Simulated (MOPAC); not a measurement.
# C8H18S2 (di-tert-butyl disulfide), step by step, part 3 of 3

MOPAC 23.2.5.

## Step 7: The doublet anion: a geometry optimisation at PM6 (run 6)

Input file c8h18s2.mop:

```
pm6 uhf cycles=200 charge=-1 gnorm=0.01 aux(precision=6) threads=1


C      0.000000 +1     0.000000 +1     0.000000 +1
C      1.519618 +1     0.000000 +1     0.000000 +1
C      2.092457 +1     1.406618 +1     0.000000 +1
C      2.095512 +1    -0.854519 +1    -1.125495 +1
S      2.104487 +1    -0.921784 +1     1.505035 +1
S      1.367498 +1     0.031433 +1     3.165991 +1
C      2.792575 +1     0.830311 +1     4.054177 +1
C      2.100428 +1     1.409247 +1     5.284692 +1
C      3.797713 +1    -0.250303 +1     4.416417 +1
C      3.404257 +1     1.911563 +1     3.180302 +1
H     -0.415453 +1    -1.013731 +1     0.078349 +1
H     -0.398693 +1     0.441408 +1    -0.921770 +1
H     -0.416044 +1     0.578255 +1     0.836730 +1
H      1.703150 +1     2.009336 +1     0.831965 +1
H      3.186983 +1     1.410105 +1     0.074017 +1
H      1.831861 +1     1.938978 +1    -0.924140 +1
H      3.192309 +1    -0.898539 +1    -1.100813 +1
H      1.814954 +1    -0.446140 +1    -2.105172 +1
H      1.726108 +1    -1.889022 +1    -1.097156 +1
H      1.334410 +1     2.152039 +1     5.025916 +1
H      1.612614 +1     0.635419 +1     5.893485 +1
H      2.826056 +1     1.913139 +1     5.936599 +1
H      3.338779 +1    -1.071488 +1     4.983291 +1
H      4.263619 +1    -0.699735 +1     3.528375 +1
H      4.610818 +1     0.152306 +1     5.033179 +1
H      3.865184 +1     1.496207 +1     2.273715 +1
H      4.194928 +1     2.452422 +1     3.716731 +1
H      2.664881 +1     2.657060 +1     2.862504 +1
```

Command:

```bash
$ mopac c8h18s2.mop
```

c8h18s2.out:

```text
MOPAC v23.2.5
PM6 CALCULATION RESULTS

 *  PM6        - The PM6 Hamiltonian to be used
 *  UHF        - UNRESTRICTED HARTREE-FOCK CALCULATION
 *
 *
 *
 *                 CHARGE ON SYSTEM = -1
 *
 *
 *
 *  THREADS=1  - MULTI-THREADING NOT USED
 *  CYCLES=    - DO A MAXIMUM OF 200 STEPS
 *  GNORM      - EXIT WHEN GRADIENT NORM DROPS BELOW 0.010
 *  AUX        - OUTPUT AUXILIARY INFORMATION
pm6 uhf cycles=200 charge=-1 gnorm=0.01 aux(precision=6) threads=1

   ATOM   CHEMICAL          X               Y               Z
  NUMBER   SYMBOL      (ANGSTROMS)     (ANGSTROMS)     (ANGSTROMS)

     1       C          0.00000000  *   0.00000000  *   0.00000000  *
     2       C          1.51961800  *   0.00000000  *   0.00000000  *
     3       C          2.09245700  *   1.40661800  *   0.00000000  *
     4       C          2.09551200  *  -0.85451900  *  -1.12549500  *
     5       S          2.10448700  *  -0.92178400  *   1.50503500  *
     6       S          1.36749800  *   0.03143300  *   3.16599100  *
     7       C          2.79257500  *   0.83031100  *   4.05417700  *
     8       C          2.10042800  *   1.40924700  *   5.28469200  *
     9       C          3.79771300  *  -0.25030300  *   4.41641700  *
    10       C          3.40425700  *   1.91156300  *   3.18030200  *
    11       H         -0.41545300  *  -1.01373100  *   0.07834900  *
    12       H         -0.39869300  *   0.44140800  *  -0.92177000  *
    13       H         -0.41604400  *   0.57825500  *   0.83673000  *
    14       H          1.70315000  *   2.00933600  *   0.83196500  *
    15       H          3.18698300  *   1.41010500  *   0.07401700  *
    16       H          1.83186100  *   1.93897800  *  -0.92414000  *
    17       H          3.19230900  *  -0.89853900  *  -1.10081300  *
    18       H          1.81495400  *  -0.44614000  *  -2.10517200  *
    19       H          1.72610800  *  -1.88902200  *  -1.09715600  *
    20       H          1.33441000  *   2.15203900  *   5.02591600  *
    21       H          1.61261400  *   0.63541900  *   5.89348500  *
    22       H          2.82605600  *   1.91313900  *   5.93659900  *
    23       H          3.33877900  *  -1.07148800  *   4.98329100  *
    24       H          4.26361900  *  -0.69973500  *   3.52837500  *
    25       H          4.61081800  *   0.15230600  *   5.03317900  *
    26       H          3.86518400  *   1.49620700  *   2.27371500  *
    27       H          4.19492800  *   2.45242200  *   3.71673100  *
    28       H          2.66488100  *   2.65706000  *   2.86250400  *

          CARTESIAN COORDINATES

    NO.       ATOM           X           Y           Z

     1         C          0.0000      0.0000      0.0000
     2         C          1.5196      0.0000      0.0000
     3         C          2.0925      1.4066      0.0000
     4         C          2.0955     -0.8545     -1.1255
     5         S          2.1045     -0.9218      1.5050
     6         S          1.3675      0.0314      3.1660
     7         C          2.7926      0.8303      4.0542
     8         C          2.1004      1.4092      5.2847
     9         C          3.7977     -0.2503      4.4164
    10         C          3.4043      1.9116      3.1803
    11         H         -0.4155     -1.0137      0.0783
    12         H         -0.3987      0.4414     -0.9218
    13         H         -0.4160      0.5783      0.8367
    14         H          1.7031      2.0093      0.8320
    15         H          3.1870      1.4101      0.0740
    16         H          1.8319      1.9390     -0.9241
    17         H          3.1923     -0.8985     -1.1008
    18         H          1.8150     -0.4461     -2.1052
    19         H          1.7261     -1.8890     -1.0972
    20         H          1.3344      2.1520      5.0259
    21         H          1.6126      0.6354      5.8935
    22         H          2.8261      1.9131      5.9366
    23         H          3.3388     -1.0715      4.9833
    24         H          4.2636     -0.6997      3.5284
    25         H          4.6108      0.1523      5.0332
    26         H          3.8652      1.4962      2.2737
    27         H          4.1949      2.4524      3.7167
    28         H          2.6649      2.6571      2.8625

           Empirical Formula: C8 H18 S2  =    28 atoms

      MOLECULAR POINT GROUP   :   C2

          UHF CALCULATION, NO. OF ALPHA ELECTRONS =   32
                           NO. OF BETA  ELECTRONS =   31

          Geometry optimization using EF

          DIAGONAL MATRIX USED AS START HESSIAN

 CYCLE:     1 TIME:   0.055 TIME LEFT:  2.00D  GRAD.:    60.785 HEAT: -85.09340
 CYCLE:     2 TIME:   0.047 TIME LEFT:  2.00D  GRAD.:    60.562 HEAT: -85.84614
 CYCLE:     3 TIME:   0.039 TIME LEFT:  2.00D  GRAD.:    26.175 HEAT: -87.14698
 CYCLE:     4 TIME:   0.035 TIME LEFT:  2.00D  GRAD.:    17.871 HEAT: -87.47851
 CYCLE:     5 TIME:   0.020 TIME LEFT:  2.00D  GRAD.:    19.450 HEAT: -87.65732
 CYCLE:     6 TIME:   0.020 TIME LEFT:  2.00D  GRAD.:    25.604 HEAT: -87.78983
 CYCLE:     7 TIME:   0.020 TIME LEFT:  2.00D  GRAD.:    20.601 HEAT: -88.01913
 CYCLE:     8 TIME:   0.020 TIME LEFT:  2.00D  GRAD.:    30.610 HEAT: -88.03672
 CYCLE:     9 TIME:   0.020 TIME LEFT:  2.00D  GRAD.:    26.698 HEAT: -88.26109
 CYCLE:    10 TIME:   0.023 TIME LEFT:  2.00D  GRAD.:    27.591 HEAT: -88.37528
[... 180 lines of further cycles ...]
 CYCLE:   191 TIME:   0.059 TIME LEFT:  2.00D  GRAD.:     0.679 HEAT: -89.32501
 CYCLE:   192 TIME:   0.023 TIME LEFT:  2.00D  GRAD.:     0.069 HEAT: -89.32804
 CYCLE:   193 TIME:   0.020 TIME LEFT:  2.00D  GRAD.:     0.094 HEAT: -89.32801
 CYCLE:   194 TIME:   0.020 TIME LEFT:  2.00D  GRAD.:     0.061 HEAT: -89.32804
 CYCLE:   195 TIME:   0.016 TIME LEFT:  2.00D  GRAD.:     0.189 HEAT: -89.32800
 CYCLE:   196 TIME:   0.020 TIME LEFT:  2.00D  GRAD.:     0.120 HEAT: -89.32804
 CYCLE:   197 TIME:   0.020 TIME LEFT:  2.00D  GRAD.:     0.334 HEAT: -89.32713
 CYCLE:   198 TIME:   0.023 TIME LEFT:  2.00D  GRAD.:     0.095 HEAT: -89.32797
 CYCLE:   199 TIME:   0.020 TIME LEFT:  2.00D  GRAD.:     0.163 HEAT: -89.32795
 CYCLE:   200 TIME:   0.020 TIME LEFT:  2.00D  GRAD.:     0.043 HEAT: -89.32807

          EXCESS NUMBER OF OPTIMIZATION CYCLES

          CURRENT VALUE OF GRADIENT NORM =    0.989005

          CURRENT VALUE OF GEOMETRY

 pm6 uhf cycles=200 charge=-1 gnorm=0.01 aux(precision=6) threads=1

  C     0.01173336 +1   0.09501000 +1  -0.09054921 +1
  C     1.53295500 +1  -0.05998067 +1  -0.10945633 +1
  C     2.22156566 +1   1.30500178 +1  -0.15424948 +1
  C     1.98391548 +1  -0.94955821 +1  -1.27316982 +1
  S     2.04275874 +1  -0.93433741 +1   1.43151300 +1
  S     1.42027832 +1  -0.00027336 +1   3.25379280 +1
  C     2.76676552 +1   0.86049114 +1   4.17287039 +1
  C     2.13505513 +1   1.36805755 +1   5.47433422 +1
  C     3.87845621 +1  -0.15060329 +1   4.45454892 +1
  C     3.28209960 +1   2.02211485 +1   3.32207017 +1
  H    -0.47855107 +1  -0.87916388 +1   0.01191236 +1
  H    -0.36437626 +1   0.58139083 +1  -0.99110374 +1
  H    -0.29819456 +1   0.68749641 +1   0.78158005 +1
  H     1.91740962 +1   1.90846045 +1   0.71253853 +1
  H     3.30946928 +1   1.19715292 +1  -0.09651678 +1
  H     1.97453317 +1   1.85914964 +1  -1.06099031 +1
  H     3.06752346 +1  -1.10592251 +1  -1.24568911 +1
  H     1.72158152 +1  -0.51408634 +1  -2.23879950 +1
  H     1.52075280 +1  -1.94034464 +1  -1.20376624 +1
  H     1.28673195 +1   2.02822771 +1   5.26051229 +1
  H     1.74586502 +1   0.53185931 +1   6.06559225 +1
  H     2.85410339 +1   1.91755731 +1   6.08417555 +1
  H     3.49334985 +1  -1.00378806 +1   5.02358344 +1
  H     4.26922602 +1  -0.56165761 +1   3.51248951 +1
  H     4.70860969 +1   0.29212674 +1   5.00625019 +1
  H     3.68028674 +1   1.64622412 +1   2.36939617 +1
  H     4.07274079 +1   2.57894062 +1   3.82741854 +1
  H     2.47139586 +1   2.71416364 +1   3.07395816 +1

 *                                                                            *
 *     Error and normal termination messages reported in this calculation     *
 *                                                                            *
 * EXCESS NUMBER OF OPTIMIZATION CYCLES                                       *
 * JOB ENDED NORMALLY                                                         *
 *                                                                            *

 TOTAL JOB TIME:             4.32 SECONDS

 == MOPAC DONE ==
```

It took 4.8 s on 1 thread of Arm Neoverse N1, shared host.

No converged result was reached.

## Step 8: Summary of results

This closing draws on all 3 parts.

```
                                                                    quantity                      value
                                                   run 1, PM6: dipole moment                     2.53 D
                                                     run 1, PM6: HOMO energy                   -8.47 eV
                                                     run 1, PM6: LUMO energy                   -0.67 eV
                                                   run 1, PM6: HOMO–LUMO gap                    7.80 eV
                                               run 1, PM6: heat of formation             -55.0 kcal/mol
                                      run 2, PM6: lowest harmonic wavenumber                    23 cm⁻¹
                                     run 2, PM6: highest harmonic wavenumber                  2791 cm⁻¹
                                               run 2, PM6: zero-point energy               585.7 kJ/mol
                                                    run 3, PM6: total energy               -57.90377 Eh
                                    run 4, INDO/S(8 orbitals): dipole moment                     2.79 D
                                      run 4, INDO/S(8 orbitals): HOMO energy                   -9.75 eV
                                      run 4, INDO/S(8 orbitals): LUMO energy                    1.92 eV
                                    run 4, INDO/S(8 orbitals): HOMO–LUMO gap                   11.67 eV
run 4, INDO/S(8 orbitals): lowest excitation energy within this active space                    5.73 eV
                                          doublet anion, run 5: total energy               -57.95166 Eh
                            doublet anion, run 5: HOMO energy (over α and β)                   -1.91 eV
                            doublet anion, run 5: LUMO energy (over α and β)                    5.65 eV
                                     doublet anion, run 5: heat of formation             -85.1 kcal/mol
                                                  doublet anion, run 5: ⟨S²⟩                      0.761
                                                        doublet anion, run 6  no result (not converged)
                           vertical electron affinity (to the doublet anion)                   1.303 eV
```

In words: At fixed nuclei the extra electron is bound by 1.30 eV (30 kcal/mol). A minimal valence basis can't be trusted even for the sign of an electron affinity. The optimisation (run 1, PM6) took 100 steps and changed the energy by -0.547 eV. At PM6: The measured heat of formation at 298 K is -48.0 kcal/mol (CRC Handbook of Chemistry and Physics); the method is off by -7.0 kcal/mol. All 78 modes (run 2, PM6) are real, though the softest (23 cm⁻¹) is within numerical noise. The brightest of the 11 transitions from the ground state lies at 9.66 eV (128 nm, f = 0.326); the lowest, at 5.73 eV, has f = 0.018. 
